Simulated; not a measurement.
# MnAl6: structure and electronic properties

The task, for MnAl6: relax cell and atoms, see whether it has a gap, which orbitals make up the states near it and how charge is shared and compare with the cell as listed.

Method: DFT PBEsol, scalar-relativistic, plane waves, PAW.

### Step 1. Starting point

It takes space group Cmcm (No. 63, orthorhombic). Conventional cell: a = 7.463 Å, b = 6.384 Å, c = 8.757 Å, α = 90.00°, β = 90.00°, γ = 90.00°. Around Mn (site symmetry m2m) lie 10 Al at 2.41 to 2.60 Å. Around Al (site symmetry m) lie 2 Mn at 2.51 to 2.60 Å and 9 Al at 2.74 to 2.95 Å. Al (site symmetry 2) is surrounded by 2 Mn at 2.56 Å and 9 Al at 2.59 to 2.86 Å. Al (site symmetry m) is surrounded by 1 Mn at 2.41 Å and 10 Al at 2.52 to 2.95 Å.

Coordinates:

```cif
data_structure
_symmetry_space_group_name_H-M 'P 1'
_symmetry_Int_Tables_number 1
_cell_length_a 4.9104
_cell_length_b 4.9104
_cell_length_c 8.7573
_cell_angle_alpha 90.000
_cell_angle_beta 90.000
_cell_angle_gamma 81.091
_cell_volume 208.61
loop_
_atom_site_label
_atom_site_type_symbol
_atom_site_fract_x
_atom_site_fract_y
_atom_site_fract_z
_atom_site_occupancy
Mn1 Mn 0.45852 0.54148 0.75000 1
Mn2 Mn 0.54148 0.45852 0.25000 1
Al1 Al 0.60370 0.02920 0.75000 1
Al2 Al 0.39630 0.97080 0.25000 1
Al3 Al 0.32679 0.32679 0.00000 1
Al4 Al 0.67321 0.67321 0.50000 1
Al5 Al 0.67321 0.67321 0.00000 1
Al6 Al 0.32679 0.32679 0.50000 1
Al7 Al 0.85817 0.14183 0.10044 1
Al8 Al 0.14183 0.85817 0.60044 1
Al9 Al 0.85817 0.14183 0.39956 1
Al10 Al 0.14183 0.85817 0.89956 1
Al11 Al 0.02920 0.60370 0.25000 1
Al12 Al 0.97080 0.39630 0.75000 1
```

Source of the structure: the Materials Project (structure only).

### Step 2. Quick check of gap, pressure and forces

Contents of input.yaml:

```yaml
crystal:
  lattice:
    - [3.7313773884, -3.1920474463, 0.0]
    - [3.7313773884, 3.1920474463, 0.0]
    - [0.0, 0.0, 8.75733792]
  atoms:
    - { symbol: Mn, position: [0.45851624, 0.54148376, 0.75], spin: 4.0 }
    - { symbol: Mn, position: [0.54148376, 0.45851624, 0.25], spin: 4.0 }
    - { symbol: Al, position: [0.60370073, 0.0292023, 0.75] }
    - { symbol: Al, position: [0.39629927, 0.9707977, 0.25] }
    - { symbol: Al, position: [0.32678622, 0.32678622, 0.0] }
    - { symbol: Al, position: [0.67321378, 0.67321378, 0.5] }
    - { symbol: Al, position: [0.67321378, 0.67321378, 0.0] }
    - { symbol: Al, position: [0.32678622, 0.32678622, 0.5] }
    - { symbol: Al, position: [0.85817222, 0.14182778, 0.10044013] }
    - { symbol: Al, position: [0.14182778, 0.85817222, 0.60044013] }
    - { symbol: Al, position: [0.85817222, 0.14182778, 0.39955987] }
    - { symbol: Al, position: [0.14182778, 0.85817222, 0.89955987] }
    - { symbol: Al, position: [0.0292023, 0.60370073, 0.25] }
    - { symbol: Al, position: [0.9707977, 0.39629927, 0.75] }
basis:
  ecutwfc: 420
kpoints:
  mp_grid: { grid: [4, 4, 2] }
hamiltonian:
  xc: pbesol
scf:
  occupations: { method: gaussian, width: 0.1 }
  lower_state_search: "off"
output:
  forces: true
  stress: true
  eigenvalues: true
  populations: true
magnetization:
  spin_polarized: true
```

Run with:

```sh
> dft run input.yaml --threads 4 --pin off --max-ram 10240MiB --backend cpu --events-out ev --progress --plain --runs-dir out
```

Standard output (excerpt; [...] marks lines left out):

```text
[...]
SCF converged after 18 iterations
Magnetization: -0.0000 μB (33.0000 up, 33.0000 down)
Absolute magnetization: 0.0000 μB (∫|ρ↑−ρ↓|, with the PAW one-centre terms)
Spin contamination: 0.0000 ħ² per cell (⟨S²⟩ above its minimum at these occupations)
[...]
Free energy (F): -14034.480819 eV
[...]
E sigma→0 (E₀):  -14034.473057 eV
Entropy (-TS):   -0.015524 eV (-1.109 meV/atom)
Fermi energy:    9.469728 eV
[...]
--- Forces (eV/Å), atoms counted from 1 ---
  atom   1  Mn     0.00000000     0.00143482     0.00000000
  atom   2  Mn     0.00000000    -0.00143482    -0.00000000
  atom   3  Al     0.12712622    -0.03486024    -0.00000000
[...]
        0.000000       1.643443       0.000000
       -0.000000       0.000000      -0.321685
  P = ⅓ Tr σ = 0.8337 GPa (8.337 kbar)
--- Band table (eV; the first three rows and the last of 28) ---
[...]
--- Löwdin populations: 14 sites ---
  site symbol       q [e]    m [muB]
     0     Mn     14.8090    -0.0000
     1     Mn     14.8090    -0.0000
     2     Al      2.9384     0.0000
     3     Al      2.9384     0.0000
     4     Al      3.0352     0.0000
     5     Al      3.0352     0.0000
     6     Al      3.0352     0.0000
     7     Al      3.0352     0.0000
     8     Al      2.9552     0.0000
     9     Al      2.9552     0.0000
    10     Al      2.9552     0.0000
    11     Al      2.9552     0.0000
    12     Al      2.9384     0.0000
    13     Al      2.9384     0.0000
  spilling = 0.010105 (of n_electrons = 66.000000)
```

Wall time 6.5 s (4 threads of Oxide Virtual Turin-like (Zen 5), shared host); peak memory 0.77 GiB.

Site by site:

| atom | Löwdin electrons |
| --- | --- |
| Mn1 | 14.81 |
| Mn2 | 14.81 |
| Al3 | 2.94 |
| Al4 | 2.94 |
| Al5 | 3.04 |
| Al6 | 3.04 |
| Al7 | 3.04 |
| Al8 | 3.04 |
| Al9 | 2.96 |
| Al10 | 2.96 |
| Al11 | 2.96 |
| Al12 | 2.96 |
| Al13 | 2.94 |
| Al14 | 2.94 |

The Löwdin counts miss 0.67 of the 66 electrons, which the atomic orbitals do not span, so they are no charges.

From the probe: pressure 0.8 GPa, largest force 0.13 eV/Å, gap on this mesh none (metal). The gap decides the next run's mesh: 8×8×4 points.

(Continued in part 2 of 3.)
